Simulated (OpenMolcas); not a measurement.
**Os³⁺ among point charges: CASSCF levels and susceptibility**

Aim: the splitting of the states of Os³⁺ in the field of 6 point charges, its lowest levels with spin-orbit coupling and its magnetic susceptibility.

Method: state-averaged CASSCF, spin-orbit coupling by RASSI with atomic mean-field integrals. Code: OpenMolcas 26.06.

1 further run of the same task is left out (it didn't finish).

## 1. What is computed

```
Species                           : Os³⁺ (osmium, Z = 76, 73 electrons)
Basis                             : ANO-RCC-VDZP [7s6p4d2f1g], 68 functions
Scalar Hamiltonian                : DKH2, point nucleus
Inactive shells                   : 1s 2s 2p 3s 3p 3d 4s 4p 4d 4f 5s 5p
Active space                      : 5 electrons in 5 orbitals (5d)
Some configurations of this space : 5d⁵
Orbitals                          : optimised for each spin and parity, averaged over all roots
```

The outer shells:

5d5
```
5d [↑ ][↑ ][↑ ][↑ ][↑ ]
```

The ion sits among 6 point charges of -1.5 e arranged as a tetragonal octahedron (D4h), 1.81 Å from the ion, with the axial distance 1.683 Å. The active orbitals were held to one l.

The work runs as a chain of OpenMolcas steps in one folder; each step below is one input file. Labels, J, g values, rates, χT and fits are worked out afterwards by a script from the matrices that RASSI stores. The input lists half of the charges; inversion (Group=XYZ) makes the rest.

## 2. Basis and integrals

Contents of a.inp:

```
&GATEWAY
Coord
1

Os 0.0 0.0 0.0
Basis=ANO-RCC-VDZP
Group=XYZ
NoMove
AngMom=0.0 0.0 0.0
AMFI
XField
3 Angstrom 0
1.810000 0.000000 0.000000 -1.500000
0.000000 1.810000 0.000000 -1.500000
0.000000 0.000000 1.683300 -1.500000
&SEWARD
```

Launch:

```bash
$ OMP_NUM_THREADS=1 MOLCAS_MEM=1689 MOLCAS_PROJECT=a pymolcas a.inp > a.log
```

The program printed:

```text
Basis set label: OS.ANO-RCC...7S6P4D2F1G.

      Electronic valence basis set:
      ------------------
      Associated Effective Charge  76.000000 au
      Associated Actual Charge     76.000000 au
      Nuclear Model: Point charge

      Shell  nPrim  nBasis  Cartesian Spherical Contaminant
         s      24       7        X
         p      21       6        X
         d      15       4                 X
         f      11       2                 X
         g       4       1                 X
                  Relativistic Douglas-Kroll-Hess integrals:
                    - DKH order of Hamiltonian: 2
                    - DKH order of Properties : 0
                  Atomic mean-field integrals
```

## 3. CASSCF: sextets of even parity, 1 root

Contents of a.inp:

```
&RASSCF
FileOrb=start.orb
Symmetry=1
Spin=6
nActEl=5 0 0
Inactive=15 19
Ras2=5 0
CIRoot=1 1 1
SDav=1
CIMx=300
Iter=120 100
PrWF=0.3
OrbListing=Nothing
MaxOrb=0
SupSym
1
20 4 5 6 7 8 10 11 12 13 14 16 17 18 19 20 23 24 25 26 27
0
>>> COPY $Project.JobIph JOB001
```

Launch:

```bash
$ OMP_NUM_THREADS=1 MOLCAS_MEM=1689 MOLCAS_PROJECT=a pymolcas a.inp > a.log
```

start.orb holds the contracted functions of the basis, ordered by shell, or the orbitals of the step before.

The program printed (excerpt; [...] marks lines left out):

```text
[...]
      Number of active orbitals                  5
[...]
      Spin quantum number                      2.5
[...]
      Active orbitals                            5   0
[...]
      Number of CSFs                             1
      Number of root(s) required                 1
[...]
      Convergence after  9 iterations
[...]
      Natural orbitals and occupation numbers for root  1
      sym 1:   1.000000   1.000000   1.000000   1.000000   1.000000
::    RASSCF root number  1 Total energy: -17243.96602976
```

## 4. Reference wave functions, quartets of even parity, 24 roots

Contents of a.inp:

```
&RASSCF
FileOrb=start.orb
Symmetry=1
Spin=4
nActEl=5 0 0
Inactive=15 19
Ras2=5 0
CIRoot=24 24 1
SDav=24
CIMx=300
Iter=120 100
PrWF=0.3
OrbListing=Nothing
MaxOrb=0
SupSym
1
20 4 5 6 7 8 10 11 12 13 14 16 17 18 19 20 23 24 25 26 27
0
>>> COPY $Project.JobIph JOB002
```

Launch:

```bash
$ OMP_NUM_THREADS=1 MOLCAS_MEM=1689 MOLCAS_PROJECT=a pymolcas a.inp > a.log
```

The program printed (excerpt; [...] marks lines left out):

```text
[...]
      Number of active orbitals                  5
[...]
      Spin quantum number                      1.5
[...]
      Active orbitals                            5   0
[...]
      Number of CSFs                            24
      Number of root(s) required                24
[...]
      Convergence after  7 iterations
[...]
      Natural orbitals and occupation numbers for root  1
      sym 1:   1.001820   1.976888   0.022612   1.006400   0.992280
      Natural orbitals and occupation numbers for root  2
      sym 1:   1.006400   1.001820   0.022612   1.976888   0.992280
      Natural orbitals and occupation numbers for root  3
      sym 1:   1.952598   1.000000   0.047402   1.000000   1.000000
::    RASSCF root number  1 Total energy: -17243.93819424
::    RASSCF root number  2 Total energy: -17243.93819424
::    RASSCF root number  3 Total energy: -17243.92847433
[...]
::    RASSCF root number 21 Total energy: -17243.74905321
::    RASSCF root number 22 Total energy: -17243.71989001
::    RASSCF root number 23 Total energy: -17243.71989001
::    RASSCF root number 24 Total energy: -17243.69201518
```

## 5. CASSCF: doublets of even parity, 75 roots

Contents of a.inp:

```
&RASSCF
FileOrb=start.orb
Symmetry=1
Spin=2
nActEl=5 0 0
Inactive=15 19
Ras2=5 0
CIRoot=75 75 1
SDav=75
CIMx=300
Iter=120 100
PrWF=0.3
OrbListing=Nothing
MaxOrb=0
SupSym
1
20 4 5 6 7 8 10 11 12 13 14 16 17 18 19 20 23 24 25 26 27
0
>>> COPY $Project.JobIph JOB003
```

The program printed (excerpt; [...] marks lines left out):

```text
[...]
      Number of active orbitals                  5
[...]
      Spin quantum number                      0.5
[...]
      Active orbitals                            5   0
[...]
      Number of CSFs                            75
      Number of root(s) required                75
[...]
      Convergence after  7 iterations
[...]
      Natural orbitals and occupation numbers for root  1
      sym 1:   1.955364   1.953470   1.025566   0.049011   0.016589
      Natural orbitals and occupation numbers for root  2
      sym 1:   1.955364   1.025566   1.953470   0.016589   0.049011
      Natural orbitals and occupation numbers for root  3
      sym 1:   1.059566   1.917737   1.917737   0.012465   0.092495
::    RASSCF root number  1 Total energy: -17243.95051766
::    RASSCF root number  2 Total energy: -17243.95051766
::    RASSCF root number  3 Total energy: -17243.94006181
[...]
::    RASSCF root number 27 Total energy: -17243.79042575
::    RASSCF root number 28 Total energy: -17243.78513152
::    RASSCF root number 29 Total energy: -17243.78513152
::    RASSCF root number 30 Total energy: -17243.78255863
```

## 6. State interaction with spin-orbit coupling

Contents of a.inp:

```
&RASSI
NrOfJobIphs=3 1 24 75
1
1 2 3 4 5 6 7 8 9 10 11 12 13 14 15 16 17 18 19 20 21 22 23 24
1 2 3 4 5 6 7 8 9 10 11 12 13 14 15 16 17 18 19 20 21 22 23 24 25 26 27
28 29 30 31 32 33 34 35 36 37 38 39 40 41 42 43 44 45 46 47 48 49 50 51
52 53 54 55 56 57 58 59 60 61 62 63 64 65 66 67 68 69 70 71 72 73 74 75
IphNames
JOB001
JOB002
JOB003
EJob
SpinOrbit
DIPRint=1.0
SOCoupling=1000.0
Subsets=2
Property=9
'ANGMOM' 1 'ANGMOM' 2 'ANGMOM' 3 'MLTPL  1' 1 'MLTPL  1' 2 'MLTPL  1' 3
'AMFI' 1 'AMFI' 2 'AMFI' 3
SOProperty=3
'ANGMOM' 1 'ANGMOM' 2 'ANGMOM' 3
```

The program printed:

```text
SPIN-FREE ENERGIES:
  (Shifted by EMIN (a.u.) =     -17243.9660297609)

 SF State       Relative EMIN(au)   Rel lowest level(eV)    D:o, cm**(-1)      L_eff

     1             0.0000000000        0.0000000000              0.0000         0.0
    26             0.0155120980        0.4221056902           3404.5120         4.5
    27             0.0155120980        0.4221056902           3404.5120         4.5
    28             0.0259679553        0.7066240604           5699.3074         4.5
     2             0.0278355243        0.7574432040           6109.1914         3.0
     3             0.0278355243        0.7574432040           6109.1914         3.0
     4             0.0375554313        1.0219353463           8242.4644         3.2
     5             0.0422629617        1.1500337743           9275.6479         3.1
     6             0.0750453738        2.0420886529          16470.5558         3.4
     7             0.0750453738        2.0420886529          16470.5558         3.4
    29             0.0810831006        2.2063835686          17795.6836         5.2
    30             0.0810831006        2.2063835686          17795.6836         5.2
    31             0.0828486070        2.2544254454          18183.1675         4.7
    32             0.0897640616        2.4426045514          19700.9343         4.7
    33             0.0897640616        2.4426045514          19700.9343         4.7
    34             0.0911523751        2.4803824853          20005.6339         5.3
    35             0.0922056533        2.5090436464          20236.8018         4.5
    36             0.0984019004        2.6776521184          21596.7208         4.7
     8             0.1043232944        2.8387814584          22896.3166         3.9
    37             0.1049271957        2.8552144492          23028.8576         4.6
    38             0.1077718477        2.9326213746          23653.1865         3.8
     9             0.1091316019        2.9696221708          23951.6181         3.9
    10             0.1100928886        2.9957801144          24162.5961         4.0
    11             0.1161223460        3.1598500077          25485.9091         2.9
    12             0.1161223460        3.1598500077          25485.9091         2.9
    13             0.1180130939        3.2112998797          25900.8803         3.1
    39             0.1220379025        3.3208205017          26784.2237         3.7
    14             0.1274484122        3.4680479703          27971.6933         2.2
    40             0.1367087203        3.7200337911          30004.0960         4.1
    41             0.1367087203        3.7200337911          30004.0960         4.1
    15             0.1367631660        3.7215153333          30016.0454         2.0
    42             0.1422209755        3.8700298959          31213.8962         4.3
    43             0.1443252186        3.9272892696          31675.7242         4.5
    44             0.1517852187        4.1302862138          33313.0049         4.4
    45             0.1517852187        4.1302862138          33313.0049         4.4
    46             0.1555745944        4.2334003773          34144.6767         5.2
    16             0.1616410128        4.3984760319          35476.1017         2.6
    47             0.1623050295        4.4165448462          35621.8365         4.0
    48             0.1623050295        4.4165448462          35621.8365         4.0
    49             0.1649893667        4.4895893824          36210.9804         4.6
Eigenvalues of complex Hamiltonian:
   -----------------------------------
  (Shifted by EMIN (a.u.) =     -17243.9660297609)

 SO State       Relative EMIN(au)   Rel lowest level(eV)    D:o, cm**(-1)     J-value

     1            -0.0350317002        0.0000000000              0.0000         2.8
     2            -0.0350317002        0.0000000000              0.0000         2.8
     3            -0.0232905473        0.3194930485           2576.8852         1.9
     4            -0.0232905473        0.3194930485           2576.8852         1.9
     5            -0.0200354769        0.4080680245           3291.2906         2.6
     6            -0.0200354769        0.4080680245           3291.2906         2.6
     7            -0.0070879369        0.7603885362           6132.9471         2.5
     8            -0.0070879369        0.7603885362           6132.9471         2.5
     9             0.0044977600        1.0756514107           8675.7137         3.2
    10             0.0044977600        1.0756514107           8675.7137         3.2
    11             0.0128130332        1.3019215203          10500.7052         3.2
    12             0.0128130332        1.3019215203          10500.7052         3.2
    13             0.0177208611        1.4354703222          11577.8490         2.9
    14             0.0177208611        1.4354703222          11577.8490         2.9
    15             0.0217449205        1.5449705572          12461.0279         2.9
    16             0.0217449205        1.5449705572          12461.0279         2.9
    17             0.0285035480        1.7288821806          13944.3752         3.0
    18             0.0285035480        1.7288821806          13944.3752         3.0
    19             0.0324188285        1.8354223896          14803.6799         3.0
    20             0.0324188285        1.8354223896          14803.6799         3.0
    21             0.0350267031        1.9063862735          15376.0423         2.7
    22             0.0350267031        1.9063862735          15376.0423         2.7
    23             0.0358709050        1.9293581771          15561.3231         2.6
    24             0.0358709050        1.9293581771          15561.3231         2.6
    25             0.0446383577        2.1679327178          17485.5566         3.0
    26             0.0446383577        2.1679327178          17485.5566         3.0
    27             0.0503822592        2.3242322405          18746.1973         2.5
    28             0.0503822592        2.3242322405          18746.1973         2.5
    29             0.0582608718        2.5386202130          20475.3529         3.3
    30             0.0582608718        2.5386202130          20475.3529         3.3
    31             0.0591998384        2.5641707958          20681.4322         3.6
    32             0.0591998384        2.5641707958          20681.4322         3.6
    33             0.0642934831        2.7027759278          21799.3580         3.2
    34             0.0642934831        2.7027759278          21799.3580         3.2
    35             0.0646340359        2.7120428427          21874.1007         3.5
    36             0.0646340359        2.7120428427          21874.1007         3.5
    37             0.0683102541        2.8120778356          22680.9373         3.5
    38             0.0683102541        2.8120778356          22680.9373         3.5
    39             0.0698350989        2.8535709752          23015.6021         2.8
    40             0.0698350989        2.8535709752          23015.6021         2.8
    41             0.0713607119        2.8950850209          23350.4354         3.8
Weights of the five most important spin-orbit-free states for each spin-orbit state.

 SO State  Total energy (au)           Spin-free states, spin, and weights
 -------------------------------------------------------------------------------------------------------
    1        -0.035032       1 2.5  0.2079   26 0.5  0.1567   27 0.5  0.1567    3 1.5  0.1105    2 1.5  0.1105
    2        -0.035032       1 2.5  0.2079   26 0.5  0.1567   27 0.5  0.1567    3 1.5  0.1105    2 1.5  0.1105
    3        -0.023291       1 2.5  0.5999    2 1.5  0.1538    3 1.5  0.1538   28 0.5  0.0131    5 1.5  0.0119
    4        -0.023291       1 2.5  0.5999    2 1.5  0.1538    3 1.5  0.1538   28 0.5  0.0131    5 1.5  0.0119
    5        -0.020035       1 2.5  0.6656    5 1.5  0.1167    3 1.5  0.0642    2 1.5  0.0642   27 0.5  0.0259
    6        -0.020035       1 2.5  0.6656    5 1.5  0.1167    3 1.5  0.0642    2 1.5  0.0642   26 0.5  0.0259
    7        -0.007088       1 2.5  0.6092   27 0.5  0.1300   26 0.5  0.1300   28 0.5  0.0473    4 1.5  0.0226
    8        -0.007088       1 2.5  0.6092   27 0.5  0.1300   26 0.5  0.1300   28 0.5  0.0473    4 1.5  0.0226
    9         0.004498      26 0.5  0.2828   27 0.5  0.2828    1 2.5  0.1162    3 1.5  0.0906    2 1.5  0.0906
   10         0.004498      26 0.5  0.2828   27 0.5  0.2828    1 2.5  0.1162    3 1.5  0.0906    2 1.5  0.0906
   11         0.012813      28 0.5  0.4247    5 1.5  0.1110    4 1.5  0.0804   27 0.5  0.0622   26 0.5  0.0622
   12         0.012813      28 0.5  0.4247    5 1.5  0.1110    4 1.5  0.0804   27 0.5  0.0622   26 0.5  0.0622
```

These steps: 29 s of run time, 1 thread of AMD EPYC 7R13 (Zen 3), shared host.

States without spin-orbit coupling:

| state | degeneracy | E (cm-1) | free-ion L (%) |
| --- | --- | --- | --- |
| 6A1 | 1 | 0 | S (100) |
| 2E | 2 | 3405 | I (28) |
| 2B2 | 1 | 5699 | I (31) |
| 4E | 2 | 6109 | G (54) |
| 4B2 | 1 | 8242 | F (37) |
| 4A2 | 1 | 9276 | G (57) |
| 4E | 2 | 16471 | G (53) |
| 2E | 2 | 17796 | I (51) |
| 2B1 | 1 | 18183 | I (51) |
| 2E | 2 | 19701 | I (44) |
| 2A2 | 1 | 20006 | I (53) |
| 2A1 | 1 | 20237 | H (30) |
| 2B2 | 1 | 21597 | I (38) |
| 4B1 | 1 | 22896 | G (93) |
| 2B1 | 1 | 23029 | H (36) |
| 2A2 | 1 | 23653 | F (46) |
| 4A1 | 1 | 23952 | G (98) |
| 4A1 | 1 | 24163 | G (100) |
| 4E | 2 | 25486 | D (55) |
| 4B2 | 1 | 25901 | G (50) |
| 2B2 | 1 | 26784 | D (29) |
| 4B1 | 1 | 27972 | D (88) |
| 2E | 2 | 30004 | F (36) |
| 4A1 | 1 | 30016 | D (98) |

With spin-orbit coupling:

```json
{"E (cm-1)": "0.0", "Degeneracy": "2", "Label": "E3/2", "2S+1": "2", "g": "2.42 2.42 2.73"}
{"E (cm-1)": "2577", "Degeneracy": "2", "Label": "E3/2", "2S+1": "6", "g": "2.77 2.77 6.89"}
{"E (cm-1)": "3291", "Degeneracy": "2", "Label": "E1/2", "2S+1": "6", "g": "1.67 5.08 5.08"}
{"E (cm-1)": "6133", "Degeneracy": "2", "Label": "E3/2", "2S+1": "6", "g": "2.30 2.30 3.65"}
{"E (cm-1)": "8676", "Degeneracy": "2", "Label": "E1/2", "2S+1": "2", "g": "0.11 0.45 0.45"}
{"E (cm-1)": "10501", "Degeneracy": "2", "Label": "E3/2", "2S+1": "2", "g": "0.16 0.16 1.10"}
{"E (cm-1)": "11578", "Degeneracy": "2", "Label": "E3/2", "2S+1": "4", "g": "2.14 3.42 3.42"}
{"E (cm-1)": "12461", "Degeneracy": "2", "Label": "E1/2", "2S+1": "4", "g": "1.12 1.12 3.22"}
{"E (cm-1)": "13944", "Degeneracy": "2", "Label": "E1/2", "2S+1": "4", "g": "1.23 1.23 3.65"}
{"E (cm-1)": "14804", "Degeneracy": "2", "Label": "E3/2", "2S+1": "4", "g": "0.27 2.20 2.20"}
{"E (cm-1)": "15376", "Degeneracy": "2", "Label": "E1/2", "2S+1": "4", "g": "0.94 1.88 1.88"}
{"E (cm-1)": "15561", "Degeneracy": "2", "Label": "E3/2", "2S+1": "4", "g": "1.23 1.23 3.50"}
{"E (cm-1)": "17486", "Degeneracy": "2", "Label": "E1/2", "2S+1": "4", "g": "2.04 2.31 2.31"}
{"E (cm-1)": "18746", "Degeneracy": "2", "Label": "E3/2", "2S+1": "4", "g": "0.25 0.25 5.20"}
{"E (cm-1)": "20475", "Degeneracy": "2", "Label": "E3/2", "2S+1": "2", "g": "0.55 0.55 1.08"}
{"E (cm-1)": "20681", "Degeneracy": "2", "Label": "E1/2", "2S+1": "4", "g": "0.55 0.55 3.26"}
{"E (cm-1)": "21799", "Degeneracy": "2", "Label": "E3/2", "2S+1": "4", "g": "2.34 2.34 2.37"}
{"E (cm-1)": "21874", "Degeneracy": "2", "Label": "E1/2", "2S+1": "4", "g": "1.93 2.87 2.87"}
{"E (cm-1)": "22681", "Degeneracy": "2", "Label": "E3/2", "2S+1": "2", "g": "0.68 0.68 0.81"}
{"E (cm-1)": "23016", "Degeneracy": "2", "Label": "E1/2", "2S+1": "4", "g": "1.34 1.59 1.59"}
{"E (cm-1)": "23350", "Degeneracy": "2", "Label": "E3/2", "2S+1": "4", "g": "0.12 0.12 0.38"}
{"E (cm-1)": "25224", "Degeneracy": "2", "Label": "E1/2", "2S+1": "2", "g": "0.73 0.73 1.43"}
{"E (cm-1)": "26028", "Degeneracy": "2", "Label": "E1/2", "2S+1": "2", "g": "0.62 1.38 1.38"}
{"E (cm-1)": "26030", "Degeneracy": "2", "Label": "E3/2", "2S+1": "2", "g": "0.24 0.24 1.14"}
```

The table of states holds 24 of 76 computed; the rest, higher up, is left out. Principal g values are given for doublets only; a zero marks a field direction without first-order Zeeman splitting.

Powder χT (cm³ K/mol): 0.60 at 2 K, 0.60 at 5 K, 0.61 at 10 K, 0.61 at 20 K, 0.64 at 50 K, 0.68 at 100 K, 0.72 at 150 K, 0.76 at 200 K, 0.80 at 250 K, 0.85 at 300 K.

## 7. Summary of results

| quantity | value |
| --- | --- |
| method | CASSCF |
| spin-free ground state | 6A1, 1-fold in its orbital part |
| lowest level | 2-fold E3/2, g = 2.42, 2.42, 2.73 |
| next level | 2576.9 cm⁻¹ |
| χT at 300 K | 0.85 cm³ K/mol |
| effective moment at 300 K | 2.60 μB |

What this shows: The spin-free ground state (6A1) comes to 100 % from free-ion S terms and keeps the highest spin of the shell. χT at 300 K is 0.85, against 4.39 cm³ K/mol for the spin alone, so spin-orbit coupling lowers it. An active space of the d shell alone favours high spin; real ions in strong fields can be low spin. The field of point charges can differ much from that of real complexes. With metal d orbitals alone active, the gaps between spin states are rough; where two lie within a few thousand cm-1, their order is open. This is an electrostatic model: the charges have no orbitals.
